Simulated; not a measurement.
# Mo2C: relaxing cell and atoms

The task, for Mo2C: one run (relaxing cell and atoms).

Computed with an electronic-structure code (DFT LDA, scalar-relativistic, plane waves, PAW, unless a step's input says otherwise).

### Step 1. The structure to begin with

Symmetry: Pbcn, No. 60, orthorhombic system. Conventional cell: a = 4.735 Å, b = 6.025 Å, c = 5.210 Å, α = 90.00°, β = 90.00°, γ = 90.00°. Mo (site symmetry 1) is surrounded by 3 C at 2.09 to 2.12 Å. Around C (site symmetry 2) lie 6 Mo at 2.09 to 2.12 Å.

Structure file:

```xyz
12
Lattice="4.7350 0.0000 0.0000 0.0000 6.0250 0.0000 0.0000 0.0000 5.2100" Properties=species:S:1:pos:R:3 pbc="T T T"
Mo    1.1601    0.7531    0.4324
Mo    1.2074    2.2594    3.0374
Mo    3.5276    2.2594    4.7776
Mo    3.5749    0.7531    2.1726
Mo    3.5749    5.2719    4.7776
Mo    3.5276    3.7656    2.1726
Mo    1.2074    3.7656    0.4324
Mo    1.1601    5.2719    3.0374
C     0.0000    2.2594    1.3025
C     2.3675    0.7531    3.9075
C     0.0000    3.7656    3.9075
C     2.3675    5.2719    1.3025
```

The structure rests on an entry of the Crystallography Open Database; cell or positions may have been set otherwise for this series.

### Step 2. Relaxing cell and atoms: Mo2C, no spin

input.yaml reads:

```yaml
crystal:
  lattice:
    - [4.735, 0.0, 0.0]
    - [0.0, 6.025, 0.0]
    - [0.0, 0.0, 5.21]
  atoms:
    - { symbol: Mo, position: [0.245, 0.125, 0.083] }
    - { symbol: Mo, position: [0.255, 0.375, 0.583] }
    - { symbol: Mo, position: [0.745, 0.375, 0.917] }
    - { symbol: Mo, position: [0.755, 0.125, 0.417] }
    - { symbol: Mo, position: [0.755, 0.875, 0.917] }
    - { symbol: Mo, position: [0.745, 0.625, 0.417] }
    - { symbol: Mo, position: [0.255, 0.625, 0.083] }
    - { symbol: Mo, position: [0.245, 0.875, 0.583] }
    - { symbol: C, position: [0.0, 0.375, 0.25] }
    - { symbol: C, position: [0.5, 0.125, 0.75] }
    - { symbol: C, position: [0.0, 0.625, 0.75] }
    - { symbol: C, position: [0.5, 0.875, 0.25] }
scf:
  occupations: { method: methfessel_paxton, width: 0.1 }
output:
  forces: true
  stress: true
  eigenvalues: true
  write_density: true
  write_potential: true
  elf: true
  volumetric_format: npy
kpoints:
  mp_grid: { grid: [12, 10, 10] }
hamiltonian:
  xc: lda
relax:
  f_tol: 0.002
  adjacent_minimum: "off"
  cell: { stress_tol: 0.02 }
```

The run is started by

```
> dft run input.yaml --threads 4 --pin off --max-ram 12288MiB --backend cpu --events-out ev --progress --plain --runs-dir out
```

What it wrote:

```text
Warning: RAYON_NUM_THREADS=4 ignored (pool sized by the plan → 4); use --threads N
Engine: dft, aarch64-unknown-linux-gnu
Pseudopotentials: kind: paw
Pseudopotential: Mo, paw, valence charge 14, recommended cutoff 420 eV (normal), Mo.paw
Pseudopotential: C, paw, valence charge 4, recommended cutoff 420 eV (normal), C.paw
Functional definition: SPW92
  exchange = slater_x
  correlation = pw_c
Crystal: 12 atoms, lattice volume = 148.633 Å³
Basis set: ecut = 420 eV, 2911 PW (Γ)
Bands: 77, of which v1, the nominal top of the filled ones, is band 64 counted from 1 (63 counted from 0)
Symmetry: 8 space group operations
Space group: Pbcn (ITA 60), of the structure as read, at distance tolerance 5.3e-5 Å
k-points: 252 of 1200
Non-local potential: Mo, projectors of the file, l = 0: 3, l = 1: 2, l = 2: 2, l = 3: 1
Non-local potential: C, projectors of the file, l = 0: 2, l = 1: 2, l = 2: 1
PAW form: soft (Blöchl's): semilocal exchange-correlation on the pseudo side does not see the compensation charge
PAW frozen core: Mo, regenerated for the run's functional, and the local potential with it (the file was generated under x = pbe(κ = 0.804, μ = 0.2195149727645171), c = pbe(β = 0.06672455060314922))
PAW frozen core: C, regenerated for the run's functional, and the local potential with it (the file was generated under x = pbe(κ = 0.804, μ = 0.2195149727645171), c = pbe(β = 0.06672455060314922))
PAW one-centre angular grid: Mo, 590 points (default); XC on 64 Gauss nodes
PAW one-centre angular grid: C, 110 points (default); XC on 64 Gauss nodes
Initial density: superposition of atomic densities (neutral atoms: chi_scale 0, normalization atom), corrected by the library's trained network
Initial wavefunctions: pseudopotential atomic-orbital guess
Functional: x = slater, c = lda
SCF iter   1: F=—  HF=-39717.029182 eV  |F-HF|=—  |Δ(HF+E_count)|=         —  Δρ=7.83e-3  dr2=3.68e-2  ethr=1.77e-3  ⟨swp⟩=5.8  Hψ=66710  notcnv=0
preconditioner: auto → Kerker (q_TF=auto, 2.661 Å⁻¹)  [metal: Δε(μ)=0.003 eV  Ē_g=5.998 eV  σ=0.100 eV  W_gap=0.02  n_scr=44 (ndim 8)  ℏωp=24.4 eV  f_vac=0.000  D(μ)=6.81/eV (n_scr^D=60)]
SCF iter   2: F=—  HF=-39717.025815 eV  |F-HF|=—  |Δ(HF+E_count)|=   3.37e-3  S|Δr|=    0.00e0  Δρ=4.37e-3  dr2=1.02e-2  ethr=2.87e-5  ⟨swp⟩=1.3  Hψ=22661  notcnv=0  defer=1
SCF iter   3: F=—  HF=-39717.024420 eV  |F-HF|=—  |Δ(HF+E_count)|=   1.39e-3  S|Δr|=    0.00e0  Δρ=4.14e-4  dr2=1.83e-4  ethr=7.99e-6  ⟨swp⟩=2.3  Hψ=27929  notcnv=0  defer=1
SCF iter   4: F=—  HF=-39717.024392 eV  |F-HF|=—  |Δ(HF+E_count)|=   2.86e-5  S|Δr|=    0.00e0  Δρ=1.09e-4  dr2=9.61e-6  ethr=1.43e-7  ⟨swp⟩=2.1  Hψ=25600  notcnv=0  defer=1
SCF iter   5: F=—  HF=-39717.024390 eV  |F-HF|=—  |Δ(HF+E_count)|=   1.60e-6  S|Δr|=    0.00e0  Δρ=1.57e-5  dr2=2.94e-7  ethr=7.51e-9  ⟨swp⟩=2.4  Hψ=30578  notcnv=0  defer=1
SCF iter   6: F=-39717.024390 eV  HF=-39717.024390 eV  |F-HF|=9.82e-9  |Δ(HF+E_count)|=   2.17e-8  S|Δr|=    0.00e0  Δρ=3.97e-6  dr2=2.51e-8  ethr=7.81e-11  ⟨swp⟩=12.4  Hψ=123085  notcnv=0
SCF 1 converged in 6 iterations: F = -39717.024390 eV  dr2 = 2.51e-8
relax step   1: F+E_penalty+E_count = -39717.02438997 eV  Δ(F+E_penalty+E_count) = +0.000e0 eV  max|allowed force component| = 4.285e-1 eV/Å  Δτ_max = 0.0000 Å  P = -9.791 GPa  Ω = 148.633 Å³  (6 SCF iters, dr2 threshold 1.00e-7 eV, accepted)
[... from here on, the SCF cycles and remarks between the steps are left out ...]
relax step   2: F+E_penalty+E_count = -39717.15376143 eV  Δ(F+E_penalty+E_count) = -1.294e-1 eV  max|allowed force component| = 2.506e-1 eV/Å  Δτ_max = 0.0357 Å  P = +7.154 GPa  Ω = 141.096 Å³  energy of the carried Pulay correction = +8.507e-3 eV  (5 SCF iters, dr2 threshold 1.20e-6 eV, accepted)
relax step   3: F+E_penalty+E_count = -39717.22351887 eV  Δ(F+E_penalty+E_count) = -6.976e-2 eV  max|allowed force component| = 2.050e-1 eV/Å  Δτ_max = 0.0149 Å  P = -0.172 GPa  Ω = 144.139 Å³  energy of the carried Pulay correction = +5.020e-3 eV  (5 SCF iters, dr2 threshold 1.20e-6 eV, accepted)
relax step   4: F+E_penalty+E_count = -39717.23092765 eV  Δ(F+E_penalty+E_count) = -7.409e-3 eV  max|allowed force component| = 2.425e-2 eV/Å  Δτ_max = 0.0146 Å  P = -0.137 GPa  Ω = 144.116 Å³  energy of the carried Pulay correction = +5.046e-3 eV  (5 SCF iters, dr2 threshold 1.20e-6 eV, accepted)
relax step   5: F+E_penalty+E_count = -39717.23149991 eV  Δ(F+E_penalty+E_count) = -5.723e-4 eV  max|allowed force component| = 4.455e-3 eV/Å  Δτ_max = 0.0026 Å  P = -0.028 GPa  Ω = 144.089 Å³  energy of the carried Pulay correction = +5.076e-3 eV  (4 SCF iters, dr2 threshold 3.92e-7 eV, accepted)
relax step   6: F+E_penalty+E_count = -39717.23152507 eV  Δ(F+E_penalty+E_count) = -2.516e-5 eV  max|allowed force component| = 6.066e-4 eV/Å  Δτ_max = 0.0006 Å  P = -0.001 GPa  Ω = 144.083 Å³  energy of the carried Pulay correction = +5.083e-3 eV  (5 SCF iters, dr2 threshold 5.60e-9 eV, accepted)
relax step   7: F+E_penalty+E_count = -39717.22705605 eV  Δ(F+E_penalty+E_count) = +4.469e-3 eV  max|allowed force component| = 6.254e-4 eV/Å  Δτ_max = 0.0000 Å  P = -0.043 GPa  Ω = 144.083 Å³  stress off target by 5.17e-2 GPa  SCF on the basis re-selected at this cell (its energy is not comparable with the rows above)  (5 SCF iters)
relax step   8: F+E_penalty+E_count = -39717.22707954 eV  Δ(F+E_penalty+E_count) = -2.349e-5 eV  max|allowed force component| = 1.200e-4 eV/Å  Δτ_max = 0.0001 Å  P = -0.000 GPa  Ω = 144.065 Å³  energy of the carried Pulay correction = +2.067e-5 eV  (4 SCF iters, dr2 threshold 6.67e-9 eV, accepted)
relax step   9: F+E_penalty+E_count = -39717.22705949 eV  Δ(F+E_penalty+E_count) = +2.005e-5 eV  max|allowed force component| = 1.201e-4 eV/Å  Δτ_max = 0.0000 Å  P = -0.000 GPa  Ω = 144.065 Å³  stress off target by 2.90e-3 GPa  SCF on the basis re-selected at this cell (its energy is not comparable with the rows above)  (5 SCF iters)
basis re-selected at this cell: Δ(F+E_penalty+E_count) = +2.005e-5 eV, ΔP = -0.000 GPa vs the last step (what re-selecting the basis moved, of the pressure what is left beyond the Pulay correction that the steps carried, after the strain that the cell walked since its last selection, with what the two solves' SCF thresholds leave and, on support functions, any second-order correction that the steps lacked; it is no measure of the basis error at this ecutwfc). This SCF's stress stands 2.90e-3 GPa from its target on what of the cell is left free (relax.cell.stress_tol is 2.00e-2 GPa) and its largest allowed force component is 1.20e-4 eV/Å (relax.f_tol is 2.00e-3 eV/Å): within both
SCF converged after 5 iterations
Stability not checked: this state was not tested for a lower state beside it, because cold or Methfessel-Paxton smearing, or corrected tetrahedra, fill the levels in a way that the test cannot read (fill_not_monotonic; see scf.lower_state_search)
Free energy (F): -39717.227059 eV
Harris-Foulkes:  -39717.227059 eV  (|F-HF|=7.28e-12)
Internal energy: -39717.227568 eV  (E = F + TS)
E sigma→0 (E₀):  -39717.227187 eV
Entropy (-TS):   0.000508 eV (0.042 meV/atom)
Fermi energy:    20.359105 eV
--- Per-component energies (eV) ---
  E_band       = -373.192656
  E_kinetic    = 3908.143908
  E_local      = -6691.370261  (includes V_loc(G=0)·N_el)
  E_nonlocal   = 1289.417083
  E_hartree    = 2203.105054
  E_xc         = -1660.188701
  E_vxc        = -2079.625181  (∫ρ·V_xc dr)
  E_paw        = -25079.992717  (= ΣΔE_a)
  E_vpaw       = -1205.968536  (= ΣTr[D̂ρ^β])
  E_aug_tail   = 0.000146  (compensation charges beyond the density's cutoff)
  E_ewald      = -13690.375940
  E_core_change = 4.033860  (= ΣΔE_core)
  E_smearing   = 0.000508  (= −TS)
  E_closure    = -0.000000  (closes the sum)
  Σ components = -39717.227059   (vs F -39717.227059, Δ=0.00e0)
--- Forces (eV/Å), atoms counted from 1 ---
  atom   1  Mo    -0.00000788     0.00005062    -0.00012008
  atom   2  Mo     0.00000788    -0.00005062    -0.00012008
  atom   3  Mo    -0.00000788    -0.00005062     0.00012008
  atom   4  Mo     0.00000788     0.00005062     0.00012008
  atom   5  Mo     0.00000788    -0.00005062     0.00012008
  atom   6  Mo    -0.00000788     0.00005062     0.00012008
  atom   7  Mo     0.00000788     0.00005062    -0.00012008
  atom   8  Mo    -0.00000788    -0.00005062    -0.00012008
  atom   9  C     -0.00000000     0.00002339    -0.00000000
  atom  10  C     -0.00000000    -0.00002339    -0.00000000
  atom  11  C     -0.00000000    -0.00002339     0.00000000
  atom  12  C      0.00000000     0.00002339     0.00000000
  max |Σ_I F_I| component: 2.71e-18 eV/Å
--- Stress (GPa, compression-positive) ---
        0.001562      -0.000000       0.000000
       -0.000000      -0.002904       0.000000
        0.000000       0.000000       0.000395
  P = ⅓ Tr σ = -0.0003 GPa (-0.003 kbar)
--- Band table (eV; the first three rows and the last of 252) ---
  k-point 0: bands = ["-40.9339", "-40.7947", "-40.7910", "-40.7798", "-40.7575", "-40.7337", "-40.7310", "-40.7240", "-15.7730", "-15.5533", "-15.3695", "-15.3640", "-15.3021", "-15.2816", "-15.2375", "-15.1728", "-15.1383", "-15.0975", "-15.0255", "-15.0134", "-14.9181", "-14.9109", "-14.9095", "-14.9086", "-14.8991", "-14.7295", "-14.6788", "-14.6716", "-14.6466", "-14.5272", "-14.5229", "-14.4661", "6.9673", "8.6200", "8.6536", "9.4875", "12.8244", "12.9394", "13.6199", "14.3900", "14.4597", "14.7032", "14.7240", "15.2883", "15.5740", "15.7288", "15.7802", "15.9339", "16.2775", "16.4387", "16.6193", "17.2392", "17.4085", "17.4790", "17.7041", "17.7331", "18.6518", "18.8061", "19.0009", "19.1174", "19.1924", "19.1947", "19.5616", "19.6872", "19.7050", "20.9059", "21.2469", "21.3004", "21.4355", "21.5871", "22.0582", "22.6077", "22.8545", "22.8766", "23.2185", "23.4829", "23.7046"]
[... 3 lines left out ...]
--- Relaxed structure (7 steps of the walk, 7 accepted, 2 SCFs on fresh bases) ---
  F+E_penalty+E_count = -39717.22705949 eV   max|allowed force component| = 1.201e-4 eV/Å   (the final SCF, on the basis selected at the relaxed cell)
  cell:  # Å, volume = 144.0647 Å³
    - [4.682011213065157, -7.531825918483833e-34, 2.0660244273040777e-33]
    - [-9.583791163435078e-34, 5.976026630988884, 3.0668131722992248e-33]
    - [6.440459891037146e-33, 2.6519662452579187e-33, 5.148879204101512]
  atoms:
    - { symbol: Mo, position: [0.24518924779702156, 0.1221629113764271, 0.07965585186122702] }
    - { symbol: Mo, position: [0.2548107522029785, 0.3778370886235729, 0.5796558518612269] }
    - { symbol: Mo, position: [0.7451892477970216, 0.3778370886235729, 0.9203441481387727] }
    - { symbol: Mo, position: [0.7548107522029786, 0.1221629113764271, 0.42034414813877286] }
    - { symbol: Mo, position: [0.7548107522029786, 0.8778370886235731, 0.9203441481387727] }
    - { symbol: Mo, position: [0.7451892477970216, 0.622162911376427, 0.42034414813877286] }
    - { symbol: Mo, position: [0.2548107522029785, 0.622162911376427, 0.07965585186122702] }
    - { symbol: Mo, position: [0.24518924779702156, 0.8778370886235731, 0.5796558518612269] }
    - { symbol: C, position: [-2.957608883056185e-20, 0.37717978137535185, 0.25] }
    - { symbol: C, position: [0.5, 0.12282021862464813, 0.7499999999999999] }
    - { symbol: C, position: [-2.9576088830561895e-20, 0.6228202186246481, 0.7499999999999999] }
    - { symbol: C, position: [0.5, 0.8771797813753519, 0.25] }
```

It took 14 min on 4 threads of Arm Neoverse N1, shared host; peak memory 2 GiB.

Relaxation path:

| step | energy from step 1 (eV/cell) | largest force component (eV/Å) | pressure (GPa) | volume (Å³) |
| --- | --- | --- | --- | --- |
| 1 | 0.0000 | 0.4285 | -9.79 | 148.63 |
| 2 | -0.1294 | 0.2506 | 7.15 | 141.10 |
| 3 | -0.1991 | 0.2050 | -0.17 | 144.14 |
| 4 | -0.2065 | 0.0242 | -0.14 | 144.12 |
| 5 | -0.2071 | 0.0045 | -0.03 | 144.09 |
| 6 | -0.2071 | 0.0006 | 0.00 | 144.08 |
| 7 | -0.2027 | 0.0006 | -0.04 | 144.08 |
| 8 | -0.2027 | 0.0001 | 0.00 | 144.06 |
| 9 | -0.2027 | 0.0001 | 0.00 | 144.06 |

Step 1 is the start. Steps 7, 9 each repeat the geometry before them on a plane-wave basis chosen anew, so the energy can jump there without any move.

|  | before | after | change |
| --- | --- | --- | --- |
| a (Å) | 4.735 | 4.682 | -1.1 % |
| b (Å) | 6.025 | 5.976 | -0.8 % |
| c (Å) | 5.210 | 5.149 | -1.2 % |
| volume (Å³/atom) | 12.39 | 12.01 | -3.1 % |
| shortest distance (Å) | 2.091 | 2.075 | -0.8 % |
| space group (0.01 Å) | Pbcn | Pbcn | same |

Forces and stress were held to the start's 8 operations: a distortion of lower symmetry was not tested.

Density in a lattice plane of the grid's cell (edges 4.68 and 5.15 Å, at 0.122 of the third edge), which holds Mo and C.

Ten even steps from ' ' (0.15 e/Å³) to '@' (6.57 e/Å³):
```
      ..--====--....                        
          ..............                    
                ............                
                ....::::::....              
                ..::::::::::..              
                ....::::::....              
                  ............              
                      ..............        
                          ....--====--..    
                          ..--**%%%%##==..  
                          ::++%%@@@@@@**--..
                          ::**@@@@@@@@**--..
                          ..==##%%@@##++::  
                            ::--==++--::..  
        ........              ........      
    ..::--++==--::                          
    ::++##@@%%##==..                        
  ..--**@@@@@@@@**::                        
  ..--**@@@@@@%%++::                        
    ..==##%%%%**--..                        
```
Columns run along the first of these edges and rows up along the second, over one cell in 22 and 20 even steps from the bottom left corner. Atoms in the plane (fractional): Mo at (0.25, 0.08), Mo at (0.75, 0.42), C at (0.50, 0.75).

ELF in the same plane.

Values, 12 rows by 10 columns:
```
0.31 0.22 0.42 0.38 0.36 0.66 0.58 0.32 0.30 0.39
0.32 0.22 0.20 0.42 0.71 0.56 0.73 0.52 0.27 0.29
0.30 0.26 0.31 0.63 0.61 0.04 0.61 0.63 0.31 0.26
0.32 0.29 0.27 0.52 0.73 0.56 0.71 0.42 0.20 0.22
0.31 0.39 0.30 0.32 0.58 0.66 0.36 0.38 0.42 0.22
0.24 0.44 0.35 0.26 0.30 0.23 0.43 0.73 0.73 0.53
0.20 0.41 0.39 0.31 0.29 0.17 0.59 0.55 0.50 0.63
0.21 0.31 0.24 0.24 0.30 0.23 0.43 0.72 0.73 0.48
0.26 0.21 0.38 0.37 0.22 0.30 0.22 0.37 0.38 0.21
0.21 0.48 0.73 0.72 0.43 0.23 0.30 0.24 0.24 0.31
0.20 0.63 0.50 0.55 0.59 0.17 0.29 0.31 0.39 0.41
0.24 0.53 0.73 0.73 0.43 0.23 0.30 0.26 0.35 0.44
```
Columns run along the first of these edges and rows up along the second, over one cell in 10 and 12 even steps from the bottom left corner. Atoms in the plane (fractional): Mo at (0.25, 0.08), Mo at (0.75, 0.42), C at (0.50, 0.75).

Both are smooth fields of the valence electrons: close to the nuclei they are not physical.

Maxima of ELF outside the ion cores: 0.76 in the shell around C, 0.7 Å from C; 0.45 between the atoms, 1.7 Å from Mo.

### Step 3. Summary of results

| step | volume (Å³/atom) | pressure (GPa) | energy (eV) | gap on the mesh (eV) | time |
| --- | --- | --- | --- | --- | --- |
| 2 | 12.01 | 0.0 | -39717.227 | 0.00 | 14 min |

```
            quantity                                                                      value
relaxed cell, step 2  a = 4.682 Å, b = 5.976 Å, c = 5.149 Å, α = 90.00°, β = 90.00°, γ = 90.00°
```

What this shows: The values hold for the settings typed; their convergence was not tested in this session.
